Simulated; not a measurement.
# C₁₁H₁₃ClHf: one molecule under many settings

How do the results and run time of C₁₁H₁₃ClHf respond when the settings are drawn wide?

The runs use an electronic-structure code, Gaussian basis; the settings change from run to run.

### Step 1. The geometry

An earlier PBE0-D4 in a triple-zeta def2 set relaxation fixed the geometry. Hf takes a core potential in def2 sets; no spin-orbit term is included.

SMILES `[CH3][Hf]12345678([Cl])([C@H]9[C@@H]1[C@@H]2[C@@H]3[C@H]94)[C@H]1[C@@H]5[C@@H]6[C@@H]7[C@H]18`, 26 atoms, charge 0, spin multiplicity 1.

Atoms are counted from 1 here; the program's logs count them from 0.

Bond lengths: C1–Hf2 2.260 Å, C1–H14 1.095 Å, C1–H15 1.095 Å, C1–H16 1.095 Å, Hf2–Cl3 2.410 Å, Hf2–C4 2.529 Å, Hf2–C5 2.531 Å, Hf2–C6 2.512 Å, Hf2–C7 2.516 Å, Hf2–C8 2.523 Å, Hf2–C9 2.503 Å, Hf2–C10 2.509 Å, Hf2–C11 2.530 Å, Hf2–C12 2.540 Å, Hf2–C13 2.538 Å, C4–C5 1.408 Å, C4–C8 1.412 Å, C4–H17 1.079 Å and more. Angles: Hf2–C1–H14 109.5°, Hf2–C1–H15 110.0°, Hf2–C1–H16 115.1°, H14–C1–H15 107.4°, H14–C1–H16 107.2°, H15–C1–H16 107.3°, C1–Hf2–Cl3 97.6°, C1–Hf2–C4 92.3°, C1–Hf2–C5 75.6°, C1–Hf2–C6 95.4°, C1–Hf2–C7 127.0°, C1–Hf2–C8 124.5°, C1–Hf2–C9 131.1°, C1–Hf2–C10 103.6°, C1–Hf2–C11 77.2°, C1–Hf2–C12 85.0°, C1–Hf2–C13 116.8°, Cl3–Hf2–C4 84.3° and more.

### Step 2. SVWN5/def2-mTZVP

Set apart from the defaults: charge -1, multiplicity 2, high accuracy.

Input file in.yaml:

```yaml
crystal:
  periodic: [false, false, false]
  atoms:
    - {symbol: C, position_ang: [-1.447576, -1.606242, -0.876765]}
    - {symbol: Hf, position_ang: [-0.110737, -0.290644, 0.383400]}
    - {symbol: Cl, position_ang: [-0.393682, -1.455157, 2.474031]}
    - {symbol: C, position_ang: [-2.063238, 1.103964, 1.183177]}
    - {symbol: C, position_ang: [-2.068430, 1.195306, -0.221432]}
    - {symbol: C, position_ang: [-0.897498, 1.873962, -0.619698]}
    - {symbol: C, position_ang: [-0.177042, 2.219398, 0.547438]}
    - {symbol: C, position_ang: [-0.895784, 1.740223, 1.658767]}
    - {symbol: C, position_ang: [2.327308, 0.241685, 0.192957]}
    - {symbol: C, position_ang: [1.826492, 0.205488, -1.132079]}
    - {symbol: C, position_ang: [1.457175, -1.121905, -1.419720]}
    - {symbol: C, position_ang: [1.732012, -1.907926, -0.278994]}
    - {symbol: C, position_ang: [2.282365, -1.069847, 0.707351]}
    - {symbol: H, position_ang: [-2.442790, -1.657666, -0.421778]}
    - {symbol: H, position_ang: [-1.048199, -2.625259, -0.907935]}
    - {symbol: H, position_ang: [-1.580848, -1.277037, -1.912816]}
    - {symbol: H, position_ang: [-2.799842, 0.602276, 1.792063]}
    - {symbol: H, position_ang: [-2.824847, 0.799978, -0.880484]}
    - {symbol: H, position_ang: [-0.614793, 2.105818, -1.635714]}
    - {symbol: H, position_ang: [0.756670, 2.759893, 0.580256]}
    - {symbol: H, position_ang: [-0.594136, 1.814427, 2.692942]}
    - {symbol: H, position_ang: [2.707881, 1.110978, 0.707966]}
    - {symbol: H, position_ang: [1.750806, 1.046551, -1.804559]}
    - {symbol: H, position_ang: [1.025694, -1.476159, -2.343098]}
    - {symbol: H, position_ang: [1.525412, -2.961976, -0.169051]}
    - {symbol: H, position_ang: [2.567619, -1.370129, 1.703773]}
basis:
  gaussian: {orbitals: def2-mTZVP}
total_charge: -1
magnetization: {spin_polarized: true, initial_magnetization: 1}
hamiltonian: {xc: {name: SVWN5}}
accuracy: high
output: {forces: true}
```

Run with:

```bash
> dft run in.yaml --threads 11 --pin off --events-out ev --progress --plain --max-ram 110592MiB --backend cuda --devices 0, --max-vram 75GiB
```

What it wrote, cut to the lines that bear on the results:

```text
Functional definition: SVWN5
  name "SVWN5"
  cite "Dirac, Proc. Camb. Phil. Soc. 26, 376 (1930) doi:10.1017/S0305004100016108"
  cite "Slater, Phys. Rev. 81, 385 (1951) doi:10.1103/PhysRev.81.385"
  cite "Vosko, Wilk & Nusair, Can. J. Phys. 58, 1200 (1980) doi:10.1139/p80-159"
[...]
6573 factors; integrals over basis functions are off by at most 6.3e-7 eV
[...]
mean field -25305.13660919 eV, -929.9466179500 hartree, gradient 7.9e-8 eV, S^2 0.751071; 4 other end points of the search recorded, 0 dependent functions left out
[...]
reference -25305.13661461 eV, -929.9466181491 hartree; 55, 54 occupied and 251, 252 virtual orbitals, 6573 factors
Total energy: -25305.13661461 eV, -929.9466181491 hartree
Atom 0 at    -1.447576    -1.606242    -0.876765 Å, force    -0.026934    -0.022143     0.155595 eV/Å
Atom 1 at    -0.110737    -0.290644     0.383400 Å, force     0.942871     1.468354    -0.723224 eV/Å
Atom 2 at    -0.393682    -1.455157     2.474031 Å, force    -0.328853    -0.738226     0.864758 eV/Å
Atom 3 at    -2.063238     1.103964     1.183177 Å, force    -0.061317    -0.148488    -0.429910 eV/Å
Atom 4 at    -2.068430     1.195306    -0.221432 Å, force     0.304748     0.260311     0.191526 eV/Å
Atom 5 at    -0.897498     1.873962    -0.619698 Å, force    -0.440009    -0.000755     0.096961 eV/Å
Atom 6 at    -0.177042     2.219398     0.547438 Å, force     0.017393    -0.456522    -0.361205 eV/Å
[...]
Atom 10 at     1.457175    -1.121905    -1.419720 Å, force    -0.062157     0.377657     0.035605 eV/Å
Atom 11 at     1.732012    -1.907926    -0.278994 Å, force    -0.327172    -0.088295    -0.036205 eV/Å
Atom 12 at     2.282365    -1.069847     0.707351 Å, force     0.165932     0.489525     0.186349 eV/Å
Atom 13 at    -2.442790    -1.657666    -0.421778 Å, force    -0.354923    -0.127176     0.128171 eV/Å
Atom 14 at    -1.048199    -2.625259    -0.907935 Å, force     0.076739    -0.363849     0.004841 eV/Å
Atom 15 at    -1.580848    -1.277037    -1.912816 Å, force    -0.061914     0.136072    -0.384280 eV/Å
Atom 16 at    -2.799842     0.602276     1.792063 Å, force    -0.241021    -0.226178     0.194620 eV/Å
Atom 17 at    -2.824847     0.799978    -0.880484 Å, force    -0.249398    -0.221149    -0.269472 eV/Å
Atom 18 at    -0.614793     2.105818    -1.635714 Å, force     0.099863     0.038345    -0.391113 eV/Å
Atom 19 at     0.756670     2.759893     0.580256 Å, force     0.380105     0.166932    -0.012750 eV/Å
Atom 20 at    -0.594136     1.814427     2.692942 Å, force     0.093142     0.019896     0.356371 eV/Å
Atom 21 at     2.707881     1.110978     0.707966 Å, force     0.066842     0.344887     0.203419 eV/Å
Atom 22 at     1.750806     1.046551    -1.804559 Å, force    -0.108914     0.334936    -0.221259 eV/Å
Atom 23 at     1.025694    -1.476159    -2.343098 Å, force    -0.202664    -0.106955    -0.336937 eV/Å
Atom 24 at     1.525412    -2.961976    -0.169051 Å, force    -0.110046    -0.353789     0.043506 eV/Å
Atom 25 at     2.567619    -1.370129     1.703773 Å, force     0.054233    -0.073952     0.370810 eV/Å
Dipole moment:     0.273308     0.489188    -0.359687 e Å
```

Wall time 7.5 s (1 × H100 with 11 threads of AMD EPYC 7R13, shared host); peak host memory 1.6 GiB.

Largest force 1.889 eV/Å, ⟨S²⟩ 0.751.

### Step 3. SPW92/def2-TZVPD

This run has multiplicity 3.

in.yaml, as its differences from that of step 2:

```diff
@@ -30,7 +30,4 @@
 basis:
-  gaussian: {orbitals: def2-mTZVP}
-total_charge: -1
-magnetization: {spin_polarized: true, initial_magnetization: 1}
-hamiltonian: {xc: {name: SVWN5}}
-accuracy: high
-output: {forces: true}
+  gaussian: {orbitals: def2-TZVPD}
+magnetization: {spin_polarized: true, initial_magnetization: 2}
+hamiltonian: {xc: {name: SPW92}}
```

The command is unchanged.

What it wrote, cut to the lines that bear on the results:

```text
Functional definition: SPW92
  name "SPW92"
  cite "Dirac, Proc. Camb. Phil. Soc. 26, 376 (1930) doi:10.1017/S0305004100016108"
  cite "Slater, Phys. Rev. 81, 385 (1951) doi:10.1103/PhysRev.81.385"
  cite "Perdew & Wang, Phys. Rev. B 45, 13244 (1992) doi:10.1103/PhysRevB.45.13244"
[...]
3224 factors; their error is unknown
[...]
mean field -25302.40984021 eV, -929.8464110382 hartree, gradient 5.3e-6 eV, S^2 2.002044; 10 other end points of the search recorded, 0 dependent functions left out
reference -25302.40992893 eV, -929.8464142988 hartree; 55, 53 occupied and 558, 560 virtual orbitals, 3224 factors
Total energy: -25302.40992893 eV, -929.8464142988 hartree
```

It took 17 s on 1 × H100 with 11 threads of AMD EPYC 7R13, shared host; peak host memory 1.9 GiB.

⟨S²⟩ 2.002.

### Step 4. SVWN5/ANO-RCC-VTZP

This run has multiplicity 3.

in.yaml, as its differences from that of step 3:

```diff
@@ -30,4 +30,4 @@
 basis:
-  gaussian: {orbitals: def2-TZVPD}
+  gaussian: {orbitals: ANO-RCC-VTZP}
 magnetization: {spin_polarized: true, initial_magnetization: 2}
-hamiltonian: {xc: {name: SPW92}}
+hamiltonian: {xc: {name: SVWN5}}
```

Same command.

What it wrote, cut to the lines that bear on the results:

```text
Functional definition: SVWN5
  name "SVWN5"
  cite "Dirac, Proc. Camb. Phil. Soc. 26, 376 (1930) doi:10.1017/S0305004100016108"
  cite "Slater, Phys. Rev. 81, 385 (1951) doi:10.1103/PhysRev.81.385"
  cite "Vosko, Wilk & Nusair, Can. J. Phys. 58, 1200 (1980) doi:10.1139/p80-159"
[...]
4324 factors; their error is unknown
[...]
mean field -434126.79050703 eV, -15953.8652894261 hartree, gradient 1.2e-5 eV, S^2 2.002034; 8 other end points of the search recorded, 0 dependent functions left out
reference -434126.79061268 eV, -15953.8652933084 hartree; 85, 83 occupied and 565, 567 virtual orbitals, 4324 factors
Total energy: -434126.79061268 eV, -15953.8652933084 hartree
Relativity: scalar
```

Wall time 25 s (1 × H100 with 11 threads of AMD EPYC 7R13, shared host); peak host memory 2.5 GiB.

⟨S²⟩ 2.002.

### Step 5. rPW86-PBE/x2c-TZVPPall

Options: relativity set to none.

in.yaml, as its differences from that of step 4:

```diff
@@ -30,4 +30,3 @@
 basis:
-  gaussian: {orbitals: ANO-RCC-VTZP}
-magnetization: {spin_polarized: true, initial_magnetization: 2}
-hamiltonian: {xc: {name: SVWN5}}
+  gaussian: {orbitals: x2c-TZVPPall}
+hamiltonian: {xc: {name: rPW86-PBE}, pseudopotentials: {relativity: none}}
```

The command is unchanged.

What it wrote:

```text
Functional definition: rPW86-PBE
  name "rPW86-PBE"
  cite "Murray, Lee & Langreth, J. Chem. Theory Comput. 5, 2754 (2009) doi:10.1021/ct900365q"
  cite "Perdew, Burke & Ernzerhof, Phys. Rev. Lett. 77, 3865 (1996) doi:10.1103/PhysRevLett.77.3865"
  parent pbe
  exchange = rpw86_x
  correlation = pbe_c
3863 factors; their error is unknown
mean field evaluation 1: about -403061.4722 eV, gradient 1.4e2 eV
mean field evaluation 2: about -402852.8329 eV, gradient 3.2e2 eV
mean field evaluation 4: about -403100.6682 eV, gradient 6.2e1 eV
mean field evaluation 8: about -403108.2591 eV, gradient 9.9e-1 eV
mean field evaluation 16: about -403108.2030 eV, gradient 4.2e-2 eV
mean field -403108.20298865 eV, -14813.9532232793 hartree, gradient 3.3e-5 eV, S^2 0.000000; 0 other end points of the search recorded, 0 dependent functions left out
reference -403108.20318402 eV, -14813.9532304591 hartree; 84, 84 occupied and 578, 578 virtual orbitals, 3863 factors
WARN: the results are in doubt because the basis set is contracted for relativity, which is off
Total energy: -403108.20318402 eV, -14813.9532304591 hartree
In doubt: the basis set is contracted for relativity, which is off
```

Wall time 3.6 s (1 × H100 with 11 threads of AMD EPYC 7R13, shared host); peak host memory 1.4 GiB.

### Step 6. PBE/def2-mTZVPP

Set apart from the defaults: unrestricted orbitals, atoms shaken by 0.03 Å, a grid of angular degree 11, relativity set to scalar.

Input file in.yaml:

```yaml
crystal:
  periodic: [false, false, false]
  atoms:
    - {symbol: C, position_ang: [-1.468623, -1.596419, -0.848338]}
    - {symbol: Hf, position_ang: [-0.110574, -0.309635, 0.394939]}
    - {symbol: Cl, position_ang: [-0.406390, -1.461467, 2.450570]}
    - {symbol: C, position_ang: [-2.077969, 1.112835, 1.120607]}
    - {symbol: C, position_ang: [-2.070629, 1.152643, -0.254324]}
    - {symbol: C, position_ang: [-0.943336, 1.851089, -0.636017]}
    - {symbol: C, position_ang: [-0.156819, 2.235377, 0.537813]}
    - {symbol: C, position_ang: [-0.904886, 1.652059, 1.644611]}
    - {symbol: C, position_ang: [2.342240, 0.225215, 0.158658]}
    - {symbol: C, position_ang: [1.770118, 0.196193, -1.131687]}
    - {symbol: C, position_ang: [1.447245, -1.135021, -1.380277]}
    - {symbol: C, position_ang: [1.732269, -1.884708, -0.370183]}
    - {symbol: C, position_ang: [2.281513, -1.092021, 0.750366]}
    - {symbol: H, position_ang: [-2.485195, -1.630585, -0.410261]}
    - {symbol: H, position_ang: [-1.032161, -2.653087, -0.917886]}
    - {symbol: H, position_ang: [-1.581906, -1.248804, -1.922084]}
    - {symbol: H, position_ang: [-2.802161, 0.629991, 1.770128]}
    - {symbol: H, position_ang: [-2.883730, 0.788517, -0.891126]}
    - {symbol: H, position_ang: [-0.611377, 2.089503, -1.646106]}
    - {symbol: H, position_ang: [0.692314, 2.741466, 0.558670]}
    - {symbol: H, position_ang: [-0.569513, 1.807325, 2.692354]}
    - {symbol: H, position_ang: [2.726469, 1.081262, 0.733611]}
    - {symbol: H, position_ang: [1.779362, 1.048634, -1.807871]}
    - {symbol: H, position_ang: [1.043769, -1.455007, -2.343448]}
    - {symbol: H, position_ang: [1.514543, -2.928499, -0.160436]}
    - {symbol: H, position_ang: [2.527345, -1.384129, 1.704870]}
basis:
  gaussian: {orbitals: def2-mTZVPP, final_grid: {core_spheres: 5, valence_spheres: 4, degree: 11}}
magnetization: {spin_polarized: true, initial_magnetization: 0}
hamiltonian: {xc: {name: PBE}, pseudopotentials: {relativity: scalar}}
output: {forces: true}
```

Launched as before.

What it wrote, cut to the lines that bear on the results:

```text
Functional definition: PBE
  name "PBE"
  cite "Perdew, Burke & Ernzerhof, Phys. Rev. Lett. 77, 3865 (1996) doi:10.1103/PhysRevLett.77.3865"
  parent pbe
[...]
3368 factors; their error is unknown
[...]
mean field -25472.53146309 eV, -936.0982653667 hartree, gradient 3.5e-5 eV, S^2 0.000000; 0 other end points of the search recorded, 0 dependent functions left out
[...]
reference -25472.53149187 eV, -936.0982664243 hartree; 54, 54 occupied and 283, 283 virtual orbitals, 3368 factors
Total energy: -25472.53149187 eV, -936.0982664243 hartree
Relativity: scalar
Atom 0 at    -1.468623    -1.596419    -0.848338 Å, force     0.146022    -0.890264    -1.087556 eV/Å
Atom 1 at    -0.110574    -0.309635     0.394939 Å, force     0.273867     0.170564    -0.397314 eV/Å
Atom 2 at    -0.406390    -1.461467     2.450570 Å, force    -0.205432    -0.542157     0.725866 eV/Å
[...]
Atom 16 at    -2.802161     0.629991     1.770128 Å, force    -0.289837    -0.173991    -0.191961 eV/Å
Atom 17 at    -2.883730     0.788517    -0.891126 Å, force     0.452382    -0.022720     0.009589 eV/Å
Atom 18 at    -0.611377     2.089503    -1.646106 Å, force    -0.154670    -0.072992    -0.132064 eV/Å
Atom 19 at     0.692314     2.741466     0.558670 Å, force     3.895867     2.170742     0.191071 eV/Å
Atom 20 at    -0.569513     1.807325     2.692354 Å, force    -0.557086    -0.385383    -0.573107 eV/Å
Atom 21 at     2.726469     1.081262     0.733611 Å, force    -0.183884     0.019789    -0.408459 eV/Å
Atom 22 at     1.779362     1.048634    -1.807871 Å, force    -0.247524    -0.171354    -0.133509 eV/Å
Atom 23 at     1.043769    -1.455007    -2.343448 Å, force     0.007488    -0.107920     0.052535 eV/Å
Atom 24 at     1.514543    -2.928499    -0.160436 Å, force    -0.122695    -0.202882    -0.548296 eV/Å
Atom 25 at     2.527345    -1.384129     1.704870 Å, force     0.548350    -0.803660     2.088599 eV/Å
Dipole moment:     0.231068     0.460446    -0.356525 e Å
```

Run time: 2.5 s. Hardware: 1 × H100 with 11 threads of AMD EPYC 7R13, shared host; peak host memory 0.99 GiB.

Largest force 8.214 eV/Å, dipole 3.01 D, ⟨S²⟩ 0.000.

### Step 7. BHLYP/def2-TZVP

This run has atoms shaken by 0.08 Å, D3(BJ) with three-body dispersion, high accuracy.

Input file in.yaml:

```yaml
crystal:
  periodic: [false, false, false]
  atoms:
    - {symbol: C, position_ang: [-1.360910, -1.629148, -0.667706]}
    - {symbol: Hf, position_ang: [-0.049101, -0.301624, 0.334433]}
    - {symbol: Cl, position_ang: [-0.260609, -1.395303, 2.646695]}
    - {symbol: C, position_ang: [-2.152126, 1.120585, 1.106751]}
    - {symbol: C, position_ang: [-2.035503, 1.284938, -0.275405]}
    - {symbol: C, position_ang: [-0.856931, 1.852397, -0.544292]}
    - {symbol: C, position_ang: [-0.152304, 2.212513, 0.436527]}
    - {symbol: C, position_ang: [-0.875909, 1.656341, 1.615761]}
    - {symbol: C, position_ang: [2.158229, 0.211646, 0.231605]}
    - {symbol: C, position_ang: [1.834904, 0.185393, -1.164216]}
    - {symbol: C, position_ang: [1.443868, -1.207638, -1.427415]}
    - {symbol: C, position_ang: [1.638534, -1.871390, -0.234333]}
    - {symbol: C, position_ang: [2.410041, -1.351637, 0.740989]}
    - {symbol: H, position_ang: [-2.481246, -1.763619, -0.373613]}
    - {symbol: H, position_ang: [-1.089122, -2.748439, -0.948978]}
    - {symbol: H, position_ang: [-1.539378, -1.276261, -1.989759]}
    - {symbol: H, position_ang: [-2.700365, 0.724217, 1.683550]}
    - {symbol: H, position_ang: [-2.800112, 0.837549, -0.828569]}
    - {symbol: H, position_ang: [-0.647931, 2.033698, -1.600233]}
    - {symbol: H, position_ang: [0.799226, 2.686039, 0.604538]}
    - {symbol: H, position_ang: [-0.399152, 1.790542, 2.737198]}
    - {symbol: H, position_ang: [2.762783, 1.184520, 0.849978]}
    - {symbol: H, position_ang: [1.690431, 0.987766, -1.779335]}
    - {symbol: H, position_ang: [1.036784, -1.432419, -2.490581]}
    - {symbol: H, position_ang: [1.460871, -3.089616, -0.059005]}
    - {symbol: H, position_ang: [2.385362, -1.314193, 1.674550]}
basis:
  gaussian: {orbitals: def2-TZVP}
hamiltonian: {xc: {name: BHLYP}, dispersion: d3bjatm}
accuracy: high
```

The command is unchanged.

What it wrote:

```text
Functional definition: BHLYP
  name "BHLYP"
  cite "Becke, J. Chem. Phys. 98, 1372 (1993) doi:10.1063/1.464304"
  cite "Becke, Phys. Rev. A 38, 3098 (1988) doi:10.1103/PhysRevA.38.3098"
  cite "Lee, Yang & Parr, Phys. Rev. B 37, 785 (1988) doi:10.1103/PhysRevB.37.785"
  parameter a = 0.5
  exchange = (1 - a)*b88_x + a*exact_x
  correlation = lyp_c
9286 factors; integrals over basis functions are off by at most 2.1e-5 eV
mean field evaluation 1: about -25418.7133 eV, gradient 8.8e1 eV
mean field evaluation 2: about -25417.6685 eV, gradient 9.1e1 eV
mean field evaluation 4: about -25437.4381 eV, gradient 6.6e0 eV
mean field evaluation 8: about -25437.9254 eV, gradient 1.0e0 eV
mean field evaluation 16: about -25437.9280 eV, gradient 1.2e-3 eV
mean field -25437.92803109 eV, -934.8266126956 hartree, gradient 3.4e-8 eV, S^2 0.000000; 0 other end points of the search recorded, 0 dependent functions left out
reference -25437.92807336 eV, -934.8266142492 hartree; 54, 54 occupied and 442, 442 virtual orbitals, 9286 factors
Total energy: -25439.39246678 eV, -934.8804297146 hartree
```

It took 9 s on 1 × H100 with 11 threads of AMD EPYC 7R13, shared host; peak host memory 2.4 GiB.

### Step 8. rPW86-PBE/def2-TZVPP

Input file in.yaml:

```yaml
crystal:
  periodic: [false, false, false]
  atoms:
    - {symbol: C, position_ang: [-1.447576, -1.606242, -0.876765]}
    - {symbol: Hf, position_ang: [-0.110737, -0.290644, 0.383400]}
    - {symbol: Cl, position_ang: [-0.393682, -1.455157, 2.474031]}
    - {symbol: C, position_ang: [-2.063238, 1.103964, 1.183177]}
    - {symbol: C, position_ang: [-2.068430, 1.195306, -0.221432]}
    - {symbol: C, position_ang: [-0.897498, 1.873962, -0.619698]}
    - {symbol: C, position_ang: [-0.177042, 2.219398, 0.547438]}
    - {symbol: C, position_ang: [-0.895784, 1.740223, 1.658767]}
    - {symbol: C, position_ang: [2.327308, 0.241685, 0.192957]}
    - {symbol: C, position_ang: [1.826492, 0.205488, -1.132079]}
    - {symbol: C, position_ang: [1.457175, -1.121905, -1.419720]}
    - {symbol: C, position_ang: [1.732012, -1.907926, -0.278994]}
    - {symbol: C, position_ang: [2.282365, -1.069847, 0.707351]}
    - {symbol: H, position_ang: [-2.442790, -1.657666, -0.421778]}
    - {symbol: H, position_ang: [-1.048199, -2.625259, -0.907935]}
    - {symbol: H, position_ang: [-1.580848, -1.277037, -1.912816]}
    - {symbol: H, position_ang: [-2.799842, 0.602276, 1.792063]}
    - {symbol: H, position_ang: [-2.824847, 0.799978, -0.880484]}
    - {symbol: H, position_ang: [-0.614793, 2.105818, -1.635714]}
    - {symbol: H, position_ang: [0.756670, 2.759893, 0.580256]}
    - {symbol: H, position_ang: [-0.594136, 1.814427, 2.692942]}
    - {symbol: H, position_ang: [2.707881, 1.110978, 0.707966]}
    - {symbol: H, position_ang: [1.750806, 1.046551, -1.804559]}
    - {symbol: H, position_ang: [1.025694, -1.476159, -2.343098]}
    - {symbol: H, position_ang: [1.525412, -2.961976, -0.169051]}
    - {symbol: H, position_ang: [2.567619, -1.370129, 1.703773]}
basis:
  gaussian: {orbitals: def2-TZVPP}
hamiltonian: {xc: {name: rPW86-PBE}}
```

The command is unchanged.

What it wrote:

```text
Functional definition: rPW86-PBE
  name "rPW86-PBE"
  cite "Murray, Lee & Langreth, J. Chem. Theory Comput. 5, 2754 (2009) doi:10.1021/ct900365q"
  cite "Perdew, Burke & Ernzerhof, Phys. Rev. Lett. 77, 3865 (1996) doi:10.1103/PhysRevLett.77.3865"
  parent pbe
  exchange = rpw86_x
  correlation = pbe_c
3399 factors; their error is unknown
mean field evaluation 1: about -25453.1392 eV, gradient 1.3e2 eV
mean field evaluation 2: about -25278.1235 eV, gradient 2.9e2 eV
mean field evaluation 4: about -25490.3870 eV, gradient 5.2e1 eV
mean field evaluation 8: about -25497.0159 eV, gradient 8.4e-1 eV
mean field evaluation 16: about -25496.9515 eV, gradient 1.0e-2 eV
mean field -25496.95147244 eV, -936.9956841576 hartree, gradient 3.3e-5 eV, S^2 0.000000; 0 other end points of the search recorded, 0 dependent functions left out
reference -25496.95163069 eV, -936.9956899734 hartree; 54, 54 occupied and 567, 567 virtual orbitals, 3399 factors
Total energy: -25496.95163069 eV, -936.9956899734 hartree
```

It took 3.1 s on 1 × H100 with 11 threads of AMD EPYC 7R13, shared host; peak host memory 1.3 GiB.

(Part 1 of 2 ends here.)
